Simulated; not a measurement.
**BaLiF3: which structure is lowest**

Which of 2 starting structures gives the lowest energy for BaLiF3? Each is relaxed alike.

Program: an electronic-structure code. Level of theory: DFT PBE, scalar-relativistic, plane waves, PAW. These are calculated values, not measurements.

### Step 1. Starting point

It takes space group Pm-3m (No. 221, cubic). Conventional cell: a = 3.989 Å, b = 3.989 Å, c = 3.989 Å, α = 90.00°, β = 90.00°, γ = 90.00°. Ba (site symmetry m-3m) is surrounded by 12 F at 2.82 Å. Around Li (site symmetry m-3m) lie 6 F at 1.99 Å. F (site symmetry 4/mmm) is surrounded by 2 Li at 1.99 Å and 4 Ba at 2.82 Å.

Structure file:

```cif
data_structure
_symmetry_space_group_name_H-M 'P 1'
_symmetry_Int_Tables_number 1
_cell_length_a 3.9886
_cell_length_b 3.9886
_cell_length_c 3.9886
_cell_angle_alpha 90.000
_cell_angle_beta 90.000
_cell_angle_gamma 90.000
_cell_volume 63.45
loop_
_atom_site_label
_atom_site_type_symbol
_atom_site_fract_x
_atom_site_fract_y
_atom_site_fract_z
_atom_site_occupancy
Ba1 Ba 0.00000 0.00000 0.00000 1
Li1 Li 0.50000 0.50000 0.50000 1
F1 F 0.00000 0.50000 0.50000 1
F2 F 0.50000 0.50000 0.00000 1
F3 F 0.50000 0.00000 0.50000 1
```

This is candidate A: structure listed in a database for this formula (Pm-3m, No. 221).

### Step 2. Quick check of gap, pressure and forces (candidate A)

The input, input.yaml:

```yaml
crystal:
  lattice:
    - [3.98858164, 0.0, 0.0]
    - [0.0, 3.98858164, 0.0]
    - [0.0, 0.0, 3.98858164]
  atoms:
    - { symbol: Ba, position: [0.0, 0.0, 0.0] }
    - { symbol: Li, position: [0.5, 0.5, 0.5] }
    - { symbol: F, position: [0.0, 0.5, 0.5] }
    - { symbol: F, position: [0.5, 0.5, 0.0] }
    - { symbol: F, position: [0.5, 0.0, 0.5] }
basis:
  ecutwfc: 420
kpoints:
  mp_grid: { grid: [4, 4, 4] }
hamiltonian:
  xc: pbe
scf:
  occupations: { method: gaussian, width: 0.1 }
  lower_state_search: "off"
output:
  forces: true
  stress: true
  eigenvalues: true
```

The run is started by

```
$ dft run input.yaml --threads 1 --pin off --max-ram 2560MiB --backend cpu --events-out ev --progress --plain --runs-dir out
```

The program printed, cut to the lines that bear on the results:

```text
[...]
SCF converged after 6 iterations
Free energy (F): -8588.433013 eV
[...]
E sigma→0 (E₀):  -8588.433013 eV
Fermi energy:    8.285946 eV
[...]
--- Forces (eV/Å), atoms counted from 1 ---
  atom   1  Ba    -0.00000000     0.00000000     0.00000000
  atom   2  Li     0.00000000    -0.00000000     0.00000000
  atom   3  F      0.00000000     0.00000000    -0.00000000
  atom   4  F      0.00000000    -0.00000000     0.00000000
  atom   5  F      0.00000000    -0.00000000     0.00000000
[...]
--- Stress (GPa, compression-positive) ---
        2.596124       0.000000       0.000000
        0.000000       2.596124      -0.000000
       -0.000000      -0.000000       2.596124
  P = ⅓ Tr σ = 2.5961 GPa (25.961 kbar)
--- Band table (eV; the first three rows and the last of 10) ---
  k-point 0: bands = ["-35.8404", "-18.5691", "-14.6874", "-14.3295", "-14.3295", "-3.5522", "-3.5522", "-3.5522", "3.0621", "3.0621", "3.0621", "4.0845", "4.0845", "4.0845", "4.9211", "4.9211", "4.9211", "11.6502", "11.6502", "13.1571", "14.8666"]
[...]
```

Run time: 0.65 s. Hardware: 1 thread of Intel Xeon 6975P-C (Granite Rapids), shared host; peak memory 0.37 GiB.

From the probe: pressure 2.6 GPa, largest force 0.00 eV/Å, gap on this mesh 6.73 eV. By this gap the next run takes a mesh of 6×6×6 and a smearing of 0.02 eV.

### Step 3. The relaxation (candidate A)

Edit input.yaml of step 2 so:

```diff
@@ -14,3 +14,3 @@
 kpoints:
-  mp_grid: { grid: [4, 4, 4] }
+  mp_grid: { grid: [6, 6, 6] }
 hamiltonian:
@@ -18,4 +18,3 @@
 scf:
-  occupations: { method: gaussian, width: 0.1 }
-  lower_state_search: "off"
+  occupations: { method: gaussian, width: 0.02 }
 output:
@@ -24 +23,6 @@
   eigenvalues: true
+relax:
+  adjacent_minimum: "off"
+  f_tol: 0.01
+  max_steps: 80
+  cell: { stress_tol: 0.05 }
```

The run is started by

```
$ dft run input.yaml --threads 1 --pin off --max-ram 2560MiB --backend cpu --events-out ev --progress --plain --runs-dir out
```

The program printed:

```text
Warning: RAYON_NUM_THREADS=1 ignored (pool sized by the plan → 1); use --threads N
Engine: dft, x86_64-unknown-linux-gnu
Pseudopotentials: kind: paw
Pseudopotential: Ba, paw, valence charge 10, recommended cutoff 420 eV (normal), Ba.paw
Pseudopotential: Li, paw, valence charge 3, recommended cutoff 420 eV (normal), Li.paw
Pseudopotential: F, paw, valence charge 7, recommended cutoff 420 eV (normal), F.paw
Functional definition: PBE
  parameter kappa = 0.804
  parameter beta = 0.06672455060314922
  exchange = pbe_x(kappa = kappa, mu = beta*pi^2/3)
  correlation = pbe_c(beta = beta)
Crystal: 5 atoms, lattice volume = 63.453 Å³
Basis set: ecut = 420 eV, 1237 PW (Γ), exchange–correlation on 54×54×54 points (8 copies of the dense FFT grid, shifted against one another)
Bands: 22, of which v1, the nominal top of the filled ones, is band 17 counted from 1 (16 counted from 0)
Symmetry: 48 space group operations
Space group: Pm-3m (ITA 221), of the structure as read, at distance tolerance 4.0e-5 Å
k-points: 20 of 216
Non-local potential: Ba, projectors of the file, l = 0: 3, l = 1: 2, l = 2: 2, l = 3: 2
Non-local potential: Li, projectors of the file, l = 0: 3, l = 1: 2, l = 2: 1
Non-local potential: F, projectors of the file, l = 0: 2, l = 1: 2, l = 2: 1
PAW form: soft (Blöchl's): semilocal exchange-correlation on the pseudo side does not see the compensation charge
PAW one-centre angular grid: Ba, 194 points (default); XC on 64 Gauss nodes
PAW one-centre angular grid: Li, 110 points (default); XC on 64 Gauss nodes
PAW one-centre angular grid: F, 110 points (default); XC on 64 Gauss nodes
Initial density: superposition of atomic densities (neutral atoms: chi_scale 0, normalization atom), corrected by the library's trained network
Initial wavefunctions: pseudopotential atomic-orbital guess
Functional: x = pbe(κ = 0.804, μ = 0.2195149727645171), c = pbe(β = 0.06672455060314922)
SCF iter   1: F=—  HF=-8588.431467 eV  |F-HF|=—  |Δ(HF+E_count)|=         —  Δρ=1.03e-3  dr2=5.40e-4  ethr=1.77e-3  ⟨swp⟩=10.2  Hψ=2912  notcnv=0
preconditioner: auto → Resta (q_TF=auto, 2.459 Å⁻¹)  ε∞=3.4  [insulator: Δε(μ)=6.736 eV  Ē_g=16.900 eV  σ=0.020 eV  W_gap=1.00  n_scr=18 (ndim 8)  ℏωp=26.4 eV  f_vac=0.000  D(μ)=0.00/eV (n_scr^D=0)  ε∞_Penn≈3.4]
SCF iter   2: F=—  HF=-8588.431753 eV  |F-HF|=—  |Δ(HF+E_count)|=   2.86e-4  Δρ=9.42e-4  dr2=3.24e-4  ethr=1.59e-6  ⟨swp⟩=2.1  Hψ=997  notcnv=0  defer=19
SCF iter   3: F=—  HF=-8588.431740 eV  |F-HF|=—  |Δ(HF+E_count)|=   1.26e-5  Δρ=3.52e-4  dr2=4.51e-5  ethr=9.54e-7  ⟨swp⟩=2.1  Hψ=604  notcnv=0  defer=19
SCF iter   4: F=—  HF=-8588.432588 eV  |F-HF|=—  |Δ(HF+E_count)|=   8.48e-4  Δρ=1.44e-4  dr2=9.10e-6  ethr=1.33e-7  ⟨swp⟩=2.0  Hψ=760  notcnv=0  defer=19
SCF iter   5: F=—  HF=-8588.432589 eV  |F-HF|=—  |Δ(HF+E_count)|=   1.34e-6  Δρ=3.69e-5  dr2=7.34e-7  ethr=2.68e-8  ⟨swp⟩=2.6  Hψ=765  notcnv=0  defer=19
SCF iter   6: F=-8588.432589 eV  HF=-8588.432589 eV  |F-HF|=7.18e-8  |Δ(HF+E_count)|=   5.52e-8  Δρ=1.20e-5  dr2=8.36e-8  ethr=2.94e-10  ⟨swp⟩=7.3  Hψ=2272  notcnv=0
SCF 1 converged in 6 iterations: F = -8588.432589 eV  dr2 = 8.36e-8
relax step   1: F+E_penalty+E_count = -8588.43258927 eV  Δ(F+E_penalty+E_count) = +0.000e0 eV  max|allowed force component| = 2.966e-29 eV/Å  Δτ_max = 0.0000 Å  P = +2.590 GPa  Ω = 63.453 Å³  (6 SCF iters, dr2 threshold 1.00e-7 eV, accepted)
Crystal: 5 atoms, lattice volume = 65.466 Å³
Basis set: ecut = 420 eV, 1309 PW (Γ), exchange–correlation on 54×54×54 points (8 copies of the dense FFT grid, shifted against one another)
Initial density: handed on by an earlier stage of this run
Initial wavefunctions: those handed on with the density
iter 1 solved again at ethr=6.86e-6 eV; its pass at ethr=3.10e-3 eV (dr2=2.33e-3 eV) is discarded
SCF iter   1: F=—  HF=-8588.441909 eV  |F-HF|=—  |Δ(HF+E_count)|=         —  Δρ=1.61e-3  dr2=2.32e-3  ethr=6.86e-6  ⟨swp⟩=1.8  Hψ=2934  notcnv=0
preconditioner: auto → Resta (q_TF=auto, 2.446 Å⁻¹)  ε∞=3.4  [insulator: Δε(μ)=6.739 eV  Ē_g=16.742 eV  σ=0.020 eV  W_gap=1.00  n_scr=18 (ndim 8)  ℏωp=26.0 eV  f_vac=0.000  D(μ)=0.00/eV (n_scr^D=0)  ε∞_Penn≈3.4]
SCF iter   2: F=—  HF=-8588.441227 eV  |F-HF|=—  |Δ(HF+E_count)|=   6.83e-4  Δρ=1.07e-3  dr2=5.63e-4  ethr=6.84e-6  ⟨swp⟩=2.1  Hψ=696  notcnv=0
SCF iter   3: F=—  HF=-8588.441052 eV  |F-HF|=—  |Δ(HF+E_count)|=   1.74e-4  Δρ=3.78e-4  dr2=1.38e-4  ethr=1.66e-6  ⟨swp⟩=2.5  Hψ=789  notcnv=0
SCF iter   4: F=—  HF=-8588.441769 eV  |F-HF|=—  |Δ(HF+E_count)|=   7.17e-4  Δρ=1.09e-4  dr2=4.62e-6  ethr=4.06e-7  ⟨swp⟩=2.0  Hψ=758  notcnv=0
SCF iter   5: F=-8588.441771 eV  HF=-8588.441771 eV  |F-HF|=1.04e-8  |Δ(HF+E_count)|=   1.77e-6  Δρ=1.02e-5  dr2=8.54e-8  ethr=1.47e-9  ⟨swp⟩=5.2  Hψ=2434  notcnv=0
SCF 2 converged in 5 iterations: F = -8588.441771 eV  dr2 = 8.54e-8
relax step   2: F+E_penalty+E_count = -8588.44177110 eV  Δ(F+E_penalty+E_count) = -9.182e-3 eV  max|allowed force component| = 1.323e-29 eV/Å  Δτ_max = 0.0000 Å  P = +0.007 GPa  Ω = 65.466 Å³  energy of the carried Pulay correction = -6.769e-3 eV  (5 SCF iters, dr2 threshold 5.00e-7 eV, accepted)
Initial wavefunctions: pseudopotential atomic-orbital guess (no wavefunctions were taken with the density)
iter 1 solved again at ethr=1.38e-6 eV; its pass at ethr=3.10e-3 eV (dr2=4.69e-4 eV) is discarded
SCF iter   1: F=—  HF=-8588.449127 eV  |F-HF|=—  |Δ(HF+E_count)|=         —  Δρ=3.58e-4  dr2=1.18e-5  ethr=1.38e-6  ⟨swp⟩=2.3  Hψ=3767  notcnv=0
preconditioner: auto → Resta (q_TF=auto, 2.446 Å⁻¹)  ε∞=3.4  [insulator: Δε(μ)=6.677 eV  Ē_g=16.707 eV  σ=0.020 eV  W_gap=1.00  n_scr=18 (ndim 8)  ℏωp=26.0 eV  f_vac=0.000  D(μ)=0.00/eV (n_scr^D=0)  ε∞_Penn≈3.4]
SCF iter   2: F=—  HF=-8588.449932 eV  |F-HF|=—  |Δ(HF+E_count)|=   8.05e-4  Δρ=1.55e-4  dr2=3.13e-6  ethr=3.47e-8  ⟨swp⟩=2.0  Hψ=780  notcnv=0
SCF iter   3: F=—  HF=-8588.449947 eV  |F-HF|=—  |Δ(HF+E_count)|=   1.48e-5  Δρ=6.71e-5  dr2=3.72e-7  ethr=9.22e-9  ⟨swp⟩=2.4  Hψ=604  notcnv=0
SCF iter   4: F=—  HF=-8588.449950 eV  |F-HF|=—  |Δ(HF+E_count)|=   3.05e-6  Δρ=1.67e-6  dr2=1.68e-9  ethr=1.10e-9  ⟨swp⟩=2.0  Hψ=620  notcnv=0
SCF iter   5: F=—  HF=-8588.449950 eV  |F-HF|=—  |Δ(HF+E_count)|=   2.84e-9  Δρ=5.10e-7  dr2=2.32e-10  ethr=4.93e-12  ⟨swp⟩=2.0  Hψ=763  notcnv=0
SCF iter   6: F=-8588.449950 eV  HF=-8588.449950 eV  |F-HF|=3.64e-12  |Δ(HF+E_count)|=  8.19e-11  Δρ=1.09e-7  dr2=1.10e-11  ethr=1.00e-12  ⟨swp⟩=4.5  Hψ=1630  notcnv=0
SCF 3 converged in 6 iterations: F = -8588.449950 eV  dr2 = 1.10e-11
relax step   3: F+E_penalty+E_count = -8588.44994976 eV  Δ(F+E_penalty+E_count) = -8.179e-3 eV  max|allowed force component| = 5.854e-30 eV/Å  Δτ_max = 0.0000 Å  P = +0.267 GPa  Ω = 65.466 Å³  stress off target by 2.67e-1 GPa  SCF on the basis re-selected at this cell (its energy is not comparable with the rows above)  (6 SCF iters)
basis re-selected at this cell: Δ(F+E_penalty+E_count) = -8.179e-3 eV, ΔP = +0.260 GPa vs the last step (what re-selecting the basis moved, of the pressure what is left beyond the Pulay correction that the steps carried, after the strain that the cell walked since its last selection, with what the two solves' SCF thresholds leave and, on support functions, any second-order correction that the steps lacked; it is no measure of the basis error at this ecutwfc). This SCF's stress stands 2.67e-1 GPa from its target on what of the cell is left free (relax.cell.stress_tol is 5.00e-2 GPa) and its largest allowed force component is 5.85e-30 eV/Å (relax.f_tol is 1.00e-2 eV/Å): not within both, so this SCF does not close the relaxation
Crystal: 5 atoms, lattice volume = 65.681 Å³
iter 1 solved again at ethr=6.79e-8 eV; its pass at ethr=3.10e-3 eV (dr2=2.31e-5 eV) is discarded
SCF iter   1: F=—  HF=-8588.448688 eV  |F-HF|=—  |Δ(HF+E_count)|=         —  Δρ=1.71e-4  dr2=2.65e-5  ethr=6.79e-8  ⟨swp⟩=2.1  Hψ=2786  notcnv=0
preconditioner: auto → Resta (q_TF=auto, 2.445 Å⁻¹)  ε∞=3.4  [insulator: Δε(μ)=6.677 eV  Ē_g=16.690 eV  σ=0.020 eV  W_gap=1.00  n_scr=18 (ndim 8)  ℏωp=25.9 eV  f_vac=0.000  D(μ)=0.00/eV (n_scr^D=0)  ε∞_Penn≈3.4]
SCF iter   2: F=—  HF=-8588.449427 eV  |F-HF|=—  |Δ(HF+E_count)|=   7.39e-4  Δρ=1.09e-4  dr2=6.08e-6  ethr=6.79e-8  ⟨swp⟩=2.0  Hψ=776  notcnv=0
SCF iter   3: F=—  HF=-8588.449425 eV  |F-HF|=—  |Δ(HF+E_count)|=   1.88e-6  Δρ=3.69e-5  dr2=1.39e-6  ethr=1.79e-8  ⟨swp⟩=2.3  Hψ=765  notcnv=0
SCF iter   4: F=-8588.449424 eV  HF=-8588.449424 eV  |F-HF|=5.10e-9  |Δ(HF+E_count)|=   3.07e-7  Δρ=1.08e-5  dr2=5.57e-8  ethr=5.26e-10  ⟨swp⟩=4.0  Hψ=2174  notcnv=0
SCF 4 converged in 4 iterations: F = -8588.449424 eV  dr2 = 5.57e-8
relax step   4: F+E_penalty+E_count = -8588.44942435 eV  Δ(F+E_penalty+E_count) = +5.254e-4 eV  max|allowed force component| = 5.017e-29 eV/Å  Δτ_max = 0.0000 Å  P = +0.032 GPa  Ω = 65.681 Å³  energy of the carried Pulay correction = -7.257e-4 eV  (4 SCF iters, dr2 threshold 1.79e-7 eV, accepted)
iter 1 solved again at ethr=1.18e-6 eV; its pass at ethr=3.10e-3 eV (dr2=4.01e-4 eV) is discarded
SCF iter   1: F=—  HF=-8588.449735 eV  |F-HF|=—  |Δ(HF+E_count)|=         —  Δρ=5.28e-5  dr2=3.33e-7  ethr=1.18e-6  ⟨swp⟩=2.2  Hψ=3784  notcnv=0
eigensolver tolerance schedule: the retry pair's looser diagonalisation over-reported the residual by 1201.83 of it (diagonalisation noise at 0.84 of the residual, at the tolerance the schedule requests for it); recorded, not acted on — ethr = c·dr2/N_el stays at c = 1.0e-1
preconditioner: auto → Resta (q_TF=auto, 2.445 Å⁻¹)  ε∞=3.4  [insulator: Δε(μ)=6.671 eV  Ē_g=16.686 eV  σ=0.020 eV  W_gap=1.00  n_scr=18 (ndim 8)  ℏωp=25.9 eV  f_vac=0.000  D(μ)=0.00/eV (n_scr^D=0)  ε∞_Penn≈3.4]
SCF iter   2: F=—  HF=-8588.450484 eV  |F-HF|=—  |Δ(HF+E_count)|=   7.49e-4  Δρ=2.61e-5  dr2=7.57e-8  ethr=9.80e-10  ⟨swp⟩=2.5  Hψ=807  notcnv=0
SCF iter   3: F=—  HF=-8588.450484 eV  |F-HF|=—  |Δ(HF+E_count)|=   1.08e-7  Δρ=5.36e-6  dr2=4.71e-9  ethr=2.23e-10  ⟨swp⟩=2.0  Hψ=710  notcnv=0
SCF iter   4: F=—  HF=-8588.450484 eV  |F-HF|=—  |Δ(HF+E_count)|=   4.33e-9  Δρ=1.06e-6  dr2=5.05e-10  ethr=1.39e-11  ⟨swp⟩=2.9  Hψ=835  notcnv=0
SCF iter   5: F=-8588.450484 eV  HF=-8588.450484 eV  |F-HF|=1.82e-12  |Δ(HF+E_count)|=  5.91e-10  Δρ=1.75e-7  dr2=2.62e-11  ethr=1.00e-12  ⟨swp⟩=3.2  Hψ=1859  notcnv=0
SCF 5 converged in 5 iterations: F = -8588.450484 eV  dr2 = 2.62e-11
relax step   5: F+E_penalty+E_count = -8588.45048419 eV  Δ(F+E_penalty+E_count) = -1.060e-3 eV  max|allowed force component| = 8.246e-29 eV/Å  Δτ_max = 0.0000 Å  P = +0.042 GPa  Ω = 65.681 Å³  stress off target by 4.22e-2 GPa  SCF on the basis re-selected at this cell (its energy is not comparable with the rows above)  (5 SCF iters)
basis re-selected at this cell: Δ(F+E_penalty+E_count) = -1.060e-3 eV, ΔP = +0.011 GPa vs the last step (what re-selecting the basis moved, of the pressure what is left beyond the Pulay correction that the steps carried, after the strain that the cell walked since its last selection, with what the two solves' SCF thresholds leave and, on support functions, any second-order correction that the steps lacked; it is no measure of the basis error at this ecutwfc). This SCF's stress stands 4.22e-2 GPa from its target on what of the cell is left free (relax.cell.stress_tol is 5.00e-2 GPa) and its largest allowed force component is 8.25e-29 eV/Å (relax.f_tol is 1.00e-2 eV/Å): within both
SCF converged after 5 iterations
Free energy (F): -8588.450484 eV
Harris-Foulkes:  -8588.450484 eV  (|F-HF|=1.82e-12)
Internal energy: -8588.450484 eV  (E = F + TS)
E sigma→0 (E₀):  -8588.450484 eV
Fermi energy:    7.882392 eV
--- Per-component energies (eV) ---
  E_band       = -159.961300
  E_kinetic    = 813.498074
  E_local      = -1949.872998  (includes V_loc(G=0)·N_el)
  E_nonlocal   = 243.701217
  E_hartree    = 720.072615
  E_xc         = -421.847402
  E_vxc        = -460.952044  (∫ρ·V_xc dr)
  E_paw        = -5848.232695  (= ΣΔE_a)
  E_vpaw       = -246.487024  (= ΣTr[D̂ρ^β])
  E_aug_tail   = 0.006354  (compensation charges beyond the density's cutoff)
  E_ewald      = -2145.775649
  E_smearing   = -0.000000  (= −TS)
  E_closure    = 0.000000  (closes the sum)
  Σ components = -8588.450484   (vs F -8588.450484, Δ=0.00e0)
--- Forces (eV/Å), atoms counted from 1 ---
  atom   1  Ba     0.00000000     0.00000000     0.00000000
  atom   2  Li    -0.00000000     0.00000000     0.00000000
  atom   3  F      0.00000000    -0.00000000     0.00000000
  atom   4  F     -0.00000000    -0.00000000     0.00000000
  atom   5  F      0.00000000     0.00000000     0.00000000
  max |Σ_I F_I| component: 9.57e-29 eV/Å
--- Stress (GPa, compression-positive) ---
        0.042158       0.000000      -0.000000
        0.000000       0.042158       0.000000
       -0.000000       0.000000       0.042158
  P = ⅓ Tr σ = 0.0422 GPa (0.422 kbar)
--- Band table (eV; the first three rows and the last of 20) ---
  k-point 0: bands = ["-36.2858", "-19.0378", "-15.0089", "-14.6446", "-14.6446", "-4.0313", "-4.0313", "-4.0313", "2.7592", "2.7592", "2.7592", "3.7725", "3.7725", "3.7725", "4.5470", "4.5470", "4.5470", "11.2177", "11.2177", "12.4739", "14.3250", "14.3250"]
  k-point 1: bands = ["-36.2855", "-19.0070", "-15.0263", "-14.6889", "-14.6420", "-4.0306", "-3.9913", "-3.9913", "2.7259", "2.7259", "2.8155", "3.6624", "3.7237", "3.7237", "4.3214", "4.4709", "4.4709", "11.5308", "11.6646", "13.0431", "14.4079", "14.5323"]
  k-point 2: bands = ["-36.2850", "-18.9431", "-15.0732", "-14.7672", "-14.6367", "-4.0295", "-3.9084", "-3.9084", "2.6035", "2.6035", "2.9879", "3.4572", "3.7279", "3.7279", "3.8590", "4.2800", "4.2800", "12.1965", "12.5466", "14.5957", "14.6789", "14.9298"]
  k-point 19: bands = ["-36.2826", "-18.7668", "-14.8665", "-14.8665", "-14.8665", "-4.5676", "-4.5676", "-4.5676", "2.0633", "3.5809", "3.5809", "3.5809", "4.3751", "4.3751", "4.4216", "4.4216", "4.4216", "12.5222", "12.5222", "12.5222", "16.2342", "16.2342"]
--- Relaxed structure (3 steps of the walk, 3 accepted, 2 SCFs on fresh bases) ---
  F+E_penalty+E_count = -8588.45048419 eV   max|allowed force component| = 8.246e-29 eV/Å   (the final SCF, on the basis selected at the relaxed cell)
  cell:  # Å, volume = 65.6807 Å³
    - [4.034711821819231, -1.604941620322695e-35, -2.5679065925163143e-34]
    - [-2.728400754548584e-34, 4.034711821819231, -6.419766481290786e-35]
    - [-2.5679065925163143e-34, -6.419766481290786e-35, 4.034711821819231]
  atoms:
    - { symbol: Ba, position: [-7.49440286708556e-36, 2.9424333404520602e-36, 1.0059601163935343e-36] }
    - { symbol: Li, position: [0.5000000000000001, 0.5000000000000001, 0.5000000000000001] }
    - { symbol: F, position: [2.8166883258888102e-36, 0.5000000000000001, 0.5000000000000001] }
    - { symbol: F, position: [0.5000000000000001, 0.5000000000000001, -4.5971553013585765e-49] }
    - { symbol: F, position: [0.5000000000000001, -7.544700874547086e-38, 0.5000000000000001] }
```

Wall time 5.8 s (1 thread of Intel Xeon 6975P-C (Granite Rapids), shared host); peak memory 0.39 GiB.

Step by step:

| step | energy from step 1 (eV/cell) | largest force component (eV/Å) | pressure (GPa) | volume (Å³) |
| --- | --- | --- | --- | --- |
| 1 | 0.0000 | 0.0000 | 2.59 | 63.45 |
| 2 | -0.0092 | 0.0000 | 0.01 | 65.47 |
| 3 | -0.0174 | 0.0000 | 0.27 | 65.47 |
| 4 | -0.0168 | 0.0000 | 0.03 | 65.68 |
| 5 | -0.0179 | 0.0000 | 0.04 | 65.68 |

Step 1 is the start. Steps 3, 5 each repeat the geometry before them on a plane-wave basis chosen anew, so the energy can jump there without any move.

|  | before | after | change |
| --- | --- | --- | --- |
| a (Å) | 3.989 | 4.035 | +1.2 % |
| b (Å) | 3.989 | 4.035 | +1.2 % |
| c (Å) | 3.989 | 4.035 | +1.2 % |
| volume (Å³/atom) | 12.69 | 13.14 | +3.5 % |
| shortest distance (Å) | 1.994 | 2.017 | +1.2 % |
| space group (0.01 Å) | Pm-3m | Pm-3m | same |

Forces and stress were held to the start's 48 operations: a distortion of lower symmetry was not tested.

### Step 4. Candidate B: hexagonal perovskite (2H) type (P6_3/mmc, No. 194)

The structure is hexagonal, space group P6_3/mmc (No. 194). Conventional cell: a = 5.573 Å, b = 5.573 Å, c = 4.761 Å, α = 90.00°, β = 90.00°, γ = 120.00°. Ba (site symmetry -6m2) has 12 F at 2.79 to 2.99 Å in its first shell of neighbours. Li (site symmetry -3m) is surrounded by 6 F at 1.84 Å. Around F (site symmetry mm2) lie 2 Li at 1.84 Å.

```
Ba Li F
1.0
     5.57298    0.00000    0.00000
    -2.78649    4.82634    0.00000
     0.00000    0.00000    4.76128
Ba Li F
2 2 6
Direct
  0.33333 0.66667 0.75000
  0.66667 0.33333 0.25000
  0.00000 0.00000 0.50000
  0.00000 0.00000 0.00000
  0.14600 0.29200 0.25000
  0.85400 0.14600 0.75000
  0.85400 0.70800 0.75000
  0.14600 0.85400 0.25000
  0.70800 0.85400 0.25000
  0.29200 0.14600 0.75000
```

### Step 5. Probe: one point at the start (candidate B)

The input, input.yaml:

```yaml
crystal:
  lattice:
    - [5.5729764966, 0.0, 0.0]
    - [-2.7864882483, 4.8263392208, 0.0]
    - [0.0, 0.0, 4.7612818737]
  atoms:
    - { symbol: Ba, position: [0.3333333333, 0.6666666667, 0.75] }
    - { symbol: Ba, position: [0.6666666667, 0.3333333333, 0.25] }
    - { symbol: Li, position: [0.0, 0.0, 0.5] }
    - { symbol: Li, position: [0.0, 0.0, 0.0] }
    - { symbol: F, position: [0.146, 0.2919999999, 0.25] }
    - { symbol: F, position: [0.854, 0.146, 0.75] }
    - { symbol: F, position: [0.854, 0.7080000001, 0.75] }
    - { symbol: F, position: [0.146, 0.854, 0.25] }
    - { symbol: F, position: [0.7080000001, 0.854, 0.25] }
    - { symbol: F, position: [0.2919999999, 0.146, 0.75] }
basis:
  ecutwfc: 420
kpoints:
  mp_grid: { grid: [6, 6, 4] }
hamiltonian:
  xc: pbe
scf:
  occupations: { method: gaussian, width: 0.1 }
  lower_state_search: "off"
output:
  forces: true
  stress: true
  eigenvalues: true
```

The run is started by

```
$ dft run input.yaml --threads 1 --pin off --max-ram 2560MiB --backend cpu --events-out ev --progress --plain --runs-dir out
```

The program printed, cut to the lines that bear on the results:

```text
Warning: RAYON_NUM_THREADS=1 ignored (pool sized by the plan → 1); use --threads N
[...]
[... 5 set-up lines as earlier in the session ...]
[...]
Crystal: 10 atoms, lattice volume = 128.065 Å³
[...]
  atom   5  F      0.00000000     2.11403547     0.00000000
  atom   6  F     -1.83080842     1.05701774     0.00000000
  atom   7  F      0.00000000    -2.11403547     0.00000000
  atom   8  F      1.83080842    -1.05701774     0.00000000
[...]
--- Stress (GPa, compression-positive) ---
        6.873891       0.000000      -0.000000
        0.000000       6.873891      -0.000000
       -0.000000      -0.000000       4.487504
  P = ⅓ Tr σ = 6.0784 GPa (60.784 kbar)
--- Band table (eV; the first three rows and the last of 21) ---
[...]
```

It took 3.8 s on 1 thread of Intel Xeon 6975P-C (Granite Rapids), shared host; peak memory 0.47 GiB.

The probe gives pressure 6.1 GPa, largest force 2.11 eV/Å, gap on this mesh 6.90 eV. With stress or forces this large, a rough relaxation on a coarse mesh goes ahead of the careful one.

(Continued in part 2 of 3.)
